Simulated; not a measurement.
# CBF₅O: reading failed and doubtful runs

Aim: try 3 inputs for CBF₅O as typed, read how each ends, and find what has to change.

Computed with an electronic-structure code, Gaussian basis. Level: the settings change from run to run.

## 1. The molecule

The structure was relaxed beforehand with PBE0-D4 in a triple-zeta def2 set.

SMILES `FB(F)OC(F)(F)F`, 8 atoms, charge 0, spin multiplicity 1.

Atoms are counted from 1 here; the program's logs count them from 0.

Bond lengths: F1–B2 1.312 Å, B2–F3 1.309 Å, B2–O4 1.367 Å, O4–C5 1.354 Å, C5–F6 1.330 Å, C5–F7 1.330 Å, C5–F8 1.320 Å. Angles: F1–B2–F3 120.2°, F1–B2–O4 122.6°, F3–B2–O4 117.2°, B2–O4–C5 123.8°, O4–C5–F6 111.5°, O4–C5–F7 111.5°, O4–C5–F8 108.3°, F6–C5–F7 108.1°, F6–C5–F8 108.6°, F7–C5–F8 108.6°.

## 2. Try 1

The input, in.yaml:

```yaml
crystal:
  periodic: [false, false, false]
  atoms:
    - {symbol: F, position_ang: [0.186709, -1.680579, 0.917130]}
    - {symbol: B, position_ang: [0.053729, -1.326122, -0.339126]}
    - {symbol: F, position_ang: [0.018392, -2.235815, -1.279528]}
    - {symbol: O, position_ang: [-0.052871, -0.020220, -0.728957]}
    - {symbol: C, position_ang: [-0.032678, 1.026862, 0.129882]}
    - {symbol: F, position_ang: [-1.032718, 0.960985, 1.003821]}
    - {symbol: F, position_ang: [1.108753, 1.078603, 0.810054]}
    - {symbol: F, position_ang: [-0.157016, 2.139186, -0.569076]}
basis:
  gaussian: {orbitals: 6-31G, final_grid: {core_spheres: 8, valence_spheres: 7, degree: 23}}
hamiltonian: {xc: {name: HF}}
correlation: {method: mp2, frozen_orbitals: {F: 9}}
accuracy: high
```

Command:

```sh
$ dft run in.yaml --threads 4 --pin off --events-out ev --progress --plain --max-ram 11315MiB
```

Standard output:

```text
Functional definition: HF
  name "HF"
  cite "Fock, Z. Phys. 61, 126 (1930) doi:10.1007/BF01340294"
  parent pbe
  exchange = exact_x
  correlation = 0
Error: "frozen_orbitals" has no count for B
```

Run time: 0.05 s. Hardware: 4 threads of Arm Neoverse V2, shared host.

**Diagnosis.** Refused before any calculation. Frozen orbitals are typed for one element alone, and the program wants a count for each. To mend it, leave frozen_orbitals out, or give every element a count that its core really has.

## 3. Try 2

The input, in.yaml:

```yaml
crystal:
  periodic: [false, false, false]
  atoms:
    - {symbol: F, position_ang: [0.186709, -1.680579, 0.917130]}
    - {symbol: B, position_ang: [0.053729, -1.326122, -0.339126]}
    - {symbol: F, position_ang: [0.018392, -2.235815, -1.279528]}
    - {symbol: O, position_ang: [-0.052871, -0.020220, -0.728957]}
    - {symbol: C, position_ang: [-0.032678, 1.026862, 0.129882]}
    - {symbol: F, position_ang: [-1.032718, 0.960985, 1.003821]}
    - {symbol: F, position_ang: [1.108753, 1.078603, 0.810054]}
    - {symbol: F, position_ang: [-0.157016, 2.139186, -0.569076]}
basis:
  gaussian: {orbitals: def2-mTZVPP}
magnetization: {spin_polarized: true, initial_magnetization: 1}
hamiltonian: {xc: {name: SPW92}}
```

The command is unchanged.

Standard output:

```text
Error: a molecule whose nuclei and cores have a total charge of 64 cannot have a net charge of 0 together with 1 unpaired electrons
```

It took 0.05 s on 4 threads of Arm Neoverse V2, shared host.

What is wrong: The program refused the input. The number of unpaired electrons doesn't fit the electron count. Cure: make charge and initial_magnetization agree: an even electron count takes an even number of unpaired electrons.

## 4. Try 3

The input, in.yaml:

```yaml
crystal:
  periodic: [false, false, false]
  atoms:
    - {symbol: F, position_ang: [0.196979, -1.672501, 0.919813]}
    - {symbol: B, position_ang: [0.057721, -1.261109, -0.360906]}
    - {symbol: F, position_ang: [0.050204, -2.221581, -1.238652]}
    - {symbol: O, position_ang: [-0.017697, -0.013888, -0.728360]}
    - {symbol: C, position_ang: [-0.081561, 1.012219, 0.167973]}
    - {symbol: F, position_ang: [-1.074932, 0.970774, 1.010177]}
    - {symbol: F, position_ang: [1.132734, 1.068497, 0.791716]}
    - {symbol: F, position_ang: [-0.180207, 2.169437, -0.511283]}
basis:
  gaussian: {orbitals: def2-TZVPP, final_grid: {core_spheres: 8, valence_spheres: 7, degree: 23}, point_charges: [{charge: 1.00, position_ang: [5.440, -0.760, -0.688]}]}
total_charge: 1
magnetization: {spin_polarized: true, initial_magnetization: 1}
hamiltonian: {xc: {name: B2PLYP}, dispersion: rvv10}
output: {forces: true}
```

The command is unchanged.

Standard output:

```text
Error: invalid value for `hamiltonian.dispersion`: this functional's text states its nonlocal part
```

Wall time 0.05 s (4 threads of Arm Neoverse V2, shared host).

What is wrong: Refused before any calculation. The dispersion term doesn't go with the functional. It also asks for charge 1 and multiplicity 2, another species or state than the molecule above. Its coordinates are also moved off the relaxed structure (shortest distance 1.30 Å, against 1.31 Å), and have to be restored too. To mend it, leave the dispersion key out, or pick one that has parameters for this functional, and remove the point charge, and set charge and spin to those of the species named.

## 5. How the tries ended

```
try              level    ended                                                                                    cause    time
  1          MP2/6-31G  refused  frozen orbitals are typed for one element alone, and the program wants a count for each  0.05 s
  2  SPW92/def2-mTZVPP  refused                          the number of unpaired electrons doesn't fit the electron count  0.05 s
  3  B2PLYP/def2-TZVPP  refused                                       the dispersion term doesn't go with the functional  0.05 s
```

In words: 3 refused. A refusal costs next to no computing time.
